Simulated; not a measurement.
# TaO3: from the listed structure to its properties, part 3 of 3

Aim: for TaO3, relax cell and atoms, compute bands, density of states and charges and compare with the cell as listed.

DFT PBE, scalar-relativistic, plane waves, PAW. Earlier steps stand in the parts before.

### Step 6. Variant: eigensolver.kind davidson

The input, input.yaml:

```yaml
crystal:
  lattice:
    - [3.96034437, 0.0, 0.0]
    - [0.0, 3.96034437, 0.0]
    - [0.0, 0.0, 3.96034437]
  atoms:
    - { symbol: Ta, position: [0.5, 0.5, 0.5] }
    - { symbol: O, position: [0.0, 0.5, 0.5], spin: 0.35 }
    - { symbol: O, position: [0.5, 0.5, 0.0], spin: 0.35 }
    - { symbol: O, position: [0.5, 0.0, 0.5], spin: 0.35 }
basis:
  ecutwfc: 420
kpoints:
  mp_grid: { grid: [10, 10, 10] }
hamiltonian:
  xc: pbe
scf:
  occupations: { method: gaussian, width: 0.1 }
  eigensolver: { kind: davidson }
output:
  forces: true
  eigenvalues: true
  stress: true
magnetization:
  spin_polarized: true
```

The run is started by

```bash
> dft run input.yaml --threads 1 --pin off --max-ram 2560MiB --backend cpu --events-out ev --progress --plain --runs-dir out
```

The program printed:

```text
Warning: RAYON_NUM_THREADS=1 ignored (pool sized by the plan → 1); use --threads N
Engine: dft, x86_64-unknown-linux-gnu
Pseudopotentials: kind: paw
Pseudopotential: Ta, paw, valence charge 13, recommended cutoff 420 eV (normal), Ta.paw
Pseudopotential: O, paw, valence charge 6, recommended cutoff 420 eV (normal), O.paw
Functional definition: PBE
  parameter kappa = 0.804
  parameter beta = 0.06672455060314922
  exchange = pbe_x(kappa = kappa, mu = beta*pi^2/3)
  correlation = pbe_c(beta = beta)
Crystal: 4 atoms, lattice volume = 62.115 Å³
Basis set: ecut = 420 eV, 1213 PW (Γ), exchange–correlation on 54×54×54 points (8 copies of the dense FFT grid, shifted against one another)
Bands: 21, of which v1, the nominal top of the filled ones, is band 16 counted from 1 (15 counted from 0)
Symmetry: 48 space group operations
Space group: Pm-3m (ITA 221), of the structure as read, at distance tolerance 4.0e-5 Å
Magnetic group: BNS 221.92 (UNI 1594), of the structure as read, at distance tolerance 4.0e-5 Å
k-points: 56 of 1000
Non-local potential: Ta, projectors of the file, l = 0: 3, l = 1: 2, l = 2: 2, l = 3: 1
Non-local potential: O, projectors of the file, l = 0: 2, l = 1: 2, l = 2: 1
PAW form: soft (Blöchl's): semilocal exchange-correlation on the pseudo side does not see the compensation charge
PAW one-centre angular grid: Ta, 590 points (default); XC on 64 Gauss nodes
PAW one-centre angular grid: O, 110 points (default); XC on 64 Gauss nodes
Initial density: superposition of atomic densities (chi_scale 0.1, normalization cell, long waves kept (reshape's long-wave potential 0.00 eV rms))
Starting moments: Σ|m| = 1.05 μB on 3 of 4 sites
Initial wavefunctions: pseudopotential atomic-orbital guess
Functional: x = pbe(κ = 0.804, μ = 0.2195149727645171), c = pbe(β = 0.06672455060314922)
iter 1 solved again at ethr=7.65e-3 eV; its pass at ethr=1.00e-1 eV (dr2=2.37e0 eV) is discarded
SCF iter   1: F=—  HF=-11631.561335 eV  |F-HF|=—  |Δ(HF+E_count)|=         —  Δρ=3.43e-2 (↑3.08e-2 ↓3.43e-2)  dr2=2.44e0  dr2_m=6.39e-2  M=0.465 μB ∫|m|=0.604 μB  β_m=0.30  ethr=7.65e-3  ⟨swp⟩=3.3  Hψ=11815  notcnv=0
Mixer restart at iter 1: flushing history
preconditioner: auto → Kerker (q_TF=auto, 2.430 Å⁻¹)  [metal: Δε(μ)=0.058 eV  Ē_g=11.683 eV  σ=0.100 eV  W_gap=0.32  n_scr=18 (ndim 8)  ℏωp=22.6 eV  f_vac=0.131  D(μ)=1.79/eV (n_scr^D=18)]
spin=Collinear: Kerker preconditioning applied to the charge; magnetization (m = ρ↑ − ρ↓) channel mixes plain (no charge-response kernel on spin).
SCF iter   2: F=—  HF=-11632.730433 eV  |F-HF|=—  |Δ(HF+E_count)|=    1.17e0  Δρ=2.47e-2 (↑1.74e-2 ↓2.47e-2)  dr2=9.89e-1  dr2_m=2.85e-2  M=0.495 μB ∫|m|=0.628 μB  β_m=0.50  ethr=7.65e-3  ⟨swp⟩=2.4  Hψ=4750  notcnv=0  defer=35
SCF iter   3: F=—  HF=-11635.534175 eV  |F-HF|=—  |Δ(HF+E_count)|=    2.80e0  Δρ=1.11e-2 (↑1.02e-2 ↓1.11e-2)  dr2=2.97e-1  dr2_m=2.45e-3  M=0.575 μB ∫|m|=0.701 μB  β_m=0.75  ethr=3.19e-3  ⟨swp⟩=3.6  Hψ=4909  notcnv=0  defer=66
SCF iter   4: F=—  HF=-11636.130264 eV  |F-HF|=—  |Δ(HF+E_count)|=   5.96e-1  Δρ=7.81e-3 (↑7.81e-3 ↓3.89e-3)  dr2=5.53e-2  dr2_m=1.21e-2  M=0.765 μB ∫|m|=0.900 μB  β_m=0.88  ethr=9.57e-4  ⟨swp⟩=3.9  Hψ=6352  notcnv=0  defer=39
SCF iter   5: F=—  HF=-11636.144969 eV  |F-HF|=—  |Δ(HF+E_count)|=   1.47e-2  Δρ=4.75e-3 (↑2.81e-3 ↓4.75e-3)  dr2=1.04e-2  dr2_m=7.34e-3  M=0.948 μB ∫|m|=1.127 μB  β_m=0.94  ethr=1.78e-4  ⟨swp⟩=4.0  Hψ=5881  notcnv=0  defer=3
iter 6 solved again at ethr=2.49e-6 eV; its pass at ethr=3.36e-5 eV (dr2=7.71e-4 eV) is discarded
SCF iter   6: F=—  HF=-11636.150235 eV  |F-HF|=—  |Δ(HF+E_count)|=   5.27e-3  Δρ=1.71e-3 (↑1.00e-3 ↓1.71e-3)  dr2=7.79e-4  dr2_m=9.64e-4  M=0.989 μB ∫|m|=1.206 μB  β_m=0.87  ethr=2.49e-6  ⟨swp⟩=2.9  Hψ=9772  notcnv=0
SCF iter   7: F=—  HF=-11636.150402 eV  |F-HF|=—  |Δ(HF+E_count)|=   1.67e-4  Δρ=6.77e-4 (↑6.77e-4 ↓3.97e-4)  dr2=5.25e-4  dr2_m=1.14e-4  M=0.986 μB ∫|m|=1.199 μB  β_m=0.93  ethr=2.49e-6  ⟨swp⟩=3.1  Hψ=4861  notcnv=0
SCF iter   8: F=—  HF=-11636.151168 eV  |F-HF|=—  |Δ(HF+E_count)|=   7.65e-4  Δρ=1.30e-4 (↑1.30e-4 ↓1.16e-4)  dr2=7.20e-5  dr2_m=2.83e-7  M=0.984 μB ∫|m|=1.194 μB  β_m=0.93  ethr=1.69e-6  ⟨swp⟩=3.0  Hψ=4536  notcnv=0
SCF iter   9: F=—  HF=-11636.149573 eV  |F-HF|=—  |Δ(HF+E_count)|=   1.59e-3  Δρ=3.69e-5 (↑3.69e-5 ↓2.92e-5)  dr2=1.08e-6  dr2_m=3.48e-8  M=0.983 μB ∫|m|=1.193 μB  β_m=0.97  ethr=2.32e-7  ⟨swp⟩=3.7  Hψ=5764  notcnv=0
SCF iter  10: F=—  HF=-11636.149575 eV  |F-HF|=—  |Δ(HF+E_count)|=   1.83e-6  Δρ=1.22e-5 (↑1.22e-5 ↓6.52e-6)  dr2=8.17e-8  dr2_m=3.12e-8  M=0.983 μB ∫|m|=1.193 μB  β_m=0.98  ethr=3.49e-9  ⟨swp⟩=3.7  Hψ=5116  notcnv=0
SCF iter  11: F=—  HF=-11636.149575 eV  |F-HF|=—  |Δ(HF+E_count)|=   1.59e-7  Δρ=5.61e-6 (↑4.47e-6 ↓5.61e-6)  dr2=1.95e-9  dr2_m=1.42e-8  M=0.983 μB ∫|m|=1.193 μB  β_m=0.99  ethr=2.64e-10  ⟨swp⟩=3.6  Hψ=5082  notcnv=0
SCF iter  12: F=—  HF=-11636.149575 eV  |F-HF|=—  |Δ(HF+E_count)|=  3.35e-10  Δρ=7.34e-7 (↑3.74e-7 ↓7.34e-7)  dr2=2.58e-10  dr2_m=1.34e-10  M=0.983 μB ∫|m|=1.193 μB  β_m=1.00  ethr=6.30e-12  ⟨swp⟩=4.0  Hψ=6064  notcnv=0
SCF iter  13: F=-11636.149575 eV  HF=-11636.149575 eV  |F-HF|=1.82e-11  |Δ(HF+E_count)|=    0.00e0  Δρ=1.44e-7 (↑1.01e-7 ↓1.44e-7)  dr2=2.11e-11  dr2_m=5.44e-12  M=0.983 μB ∫|m|=1.193 μB  ethr=1.00e-12  ⟨swp⟩=2.9  Hψ=4608  notcnv=0
SCF 1 converged in 13 iterations: F = -11636.149575 eV  dr2 = 2.11e-11
  Residual-converged pass: ⟨swp⟩=1.1  Hψ=2365  notcnv=0  max |occ|·‖R‖ = 6.7e-6 eV (tolerance 6.7e-6 eV)  dr2=2.08e-11  dr2_m=5.42e-12  dr2_onsite=1.70e-12  max |Δocc| = 1.7e-13
SCF converged after 13 iterations
Magnetization: 0.9834 μB (15.9917 up, 15.0083 down)
Absolute magnetization: 1.1930 μB (∫|ρ↑−ρ↓|, with the PAW one-centre terms)
Spin contamination: 0.0077 ħ² per cell (⟨S²⟩ above its minimum at these occupations)
Per-site moments (μB) at R_I (Å): [(-0.044128542123798326, 0.8168210263125001), (0.3219964170822456, 0.8168210263125001), (0.32199641708224563, 0.8168210263125001), (0.32199641708224563, 0.8168210263125001)]
Free energy (F): -11636.149575 eV
Harris-Foulkes:  -11636.149575 eV  (|F-HF|=1.82e-11)
Internal energy: -11636.136636 eV  (E = F + TS)
E sigma→0 (E₀):  -11636.143106 eV
Entropy (-TS):   -0.012938 eV (-3.235 meV/atom)
Fermi energy:    4.013119 eV
--- Per-component energies (eV) ---
  E_band       = -348.932418
  E_kinetic    = 881.041645
  E_local      = -2572.899856  (includes V_loc(G=0)·N_el)
  E_nonlocal   = 158.613156
  E_hartree    = 942.151620
  E_xc         = -435.654177
  E_vxc        = -480.701825  (∫ρ·V_xc dr)
  E_paw        = -8870.222390  (= ΣΔE_a)
  E_vpaw       = -219.296127  (= ΣTr[D̂ρ^β])
  E_aug_tail   = 0.007247  (compensation charges beyond the density's cutoff)
  E_ewald      = -1739.173883
  E_smearing   = -0.012938  (= −TS)
  E_closure    = 0.000000  (closes the sum)
  Σ components = -11636.149575   (vs F -11636.149575, Δ=0.00e0)
--- Forces (eV/Å), atoms counted from 1 ---
  atom   1  Ta     0.00000000    -0.00000000     0.00000000
  atom   2  O      0.00000000     0.00000000    -0.00000000
  atom   3  O      0.00000000    -0.00000000    -0.00000000
  atom   4  O     -0.00000000    -0.00000000    -0.00000000
  max |Σ_I F_I| component: 6.13e-29 eV/Å
--- Stress (GPa, compression-positive) ---
       -0.593497       0.000000      -0.000000
        0.000000      -0.593497       0.000000
        0.000000       0.000000      -0.593497
  P = ⅓ Tr σ = -0.5935 GPa (-5.935 kbar)
--- Band table (eV; the first three rows and the last of 112) ---
  k-point 0 ↑: bands = ["-63.0548", "-29.5666", "-29.5666", "-29.5666", "-13.5779", "-12.9215", "-12.9215", "1.6452", "1.6452", "1.6452", "3.0255", "3.0255", "3.0255", "3.3225", "3.3225", "3.3225", "7.0680", "7.0680", "7.0680", "10.8202", "11.3933"]
  k-point 1 ↑: bands = ["-63.0547", "-29.5764", "-29.5663", "-29.5663", "-13.5356", "-12.9201", "-12.8625", "1.4470", "1.6430", "1.6430", "2.9106", "2.9106", "3.0040", "3.0176", "3.2818", "3.2818", "7.0740", "7.3333", "7.3333", "10.9703", "11.3960"]
  k-point 2 ↑: bands = ["-63.0546", "-29.6019", "-29.5653", "-29.5653", "-13.4515", "-12.9164", "-12.6699", "0.7719", "1.6335", "1.6335", "2.5270", "2.6046", "2.6046", "2.9483", "3.2517", "3.2517", "7.0896", "7.9742", "7.9742", "11.3542", "11.4031"]
  k-point 55 ↓: bands = ["-63.0980", "-29.7145", "-29.7145", "-29.7145", "-11.3410", "-11.3410", "-11.3410", "-1.1335", "-1.1335", "-1.0460", "0.3330", "0.3330", "0.3330", "4.7026", "4.7026", "4.7026", "11.1512", "11.1512", "11.1512", "13.6627", "17.3532"]
```

Wall time 7.2 s (1 thread of Intel Xeon 6975P-C (Granite Rapids), shared host); peak memory 0.43 GiB.

| run | ending | energy change | pressure (GPa) | gap (eV) | abs. moment (μB) | force (eV/Å) | cycles | time |
| --- | --- | --- | --- | --- | --- | --- | --- | --- |
| step 5 | converged | 0 | -0.6 | 0.00 | 1.19 | 0.00 | 12 | 5.9 s |
| variant | converged | 0.0 meV/atom | -0.6 | 0.00 | 1.19 | 0.00 | 13 | 7.2 s |

With the changed solver the energy agrees within 0.5 meV/atom. Cost: 13 SCF cycles against 12.

### Step 7. Summary of results

What follows sums up all 3 parts.

```
                                                               quantity                                                                      value
                                                           relaxed cell  a = 3.956 Å, b = 3.956 Å, c = 3.956 Å, α = 90.00°, β = 90.00°, γ = 90.00°
                                                   space group (0.01 Å)                                                            Pm-3m (No. 221)
                                                                 volume                                                              15.48 Å³/atom
formation energy (elements from runs with the same settings, not shown)                                                              -2.25 eV/atom
                                                           total moment                                                               0.98 μB/cell
                                                                    gap                                                               none (metal)
                                              states at the Fermi level                                                       1.73 per eV per cell
                                                          Bader charges                                                        Ta +2.98, O -0.99 e
                                                            listed cell            0.1 meV/atom above the relaxed cell, -0.6 GPa, gap none (metal)
            step 6, run with eigensolver.kind davidson (against step 5)                                                               0.0 meV/atom
```

**Reading.** Relaxation left the volume within 0.5 % of the start. It comes out metallic. Of the projected weight within 0.25 eV of the Fermi level, the largest part is O 2p (99 %). Bader charges reach 3.0 e, so charge transfer in this metal is strong. Held at the listed cell, the crystal is under -0.6 GPa and lies 0.1 meV/atom higher. These runs have no spin-orbit coupling; with Ta it would split and shift bands.
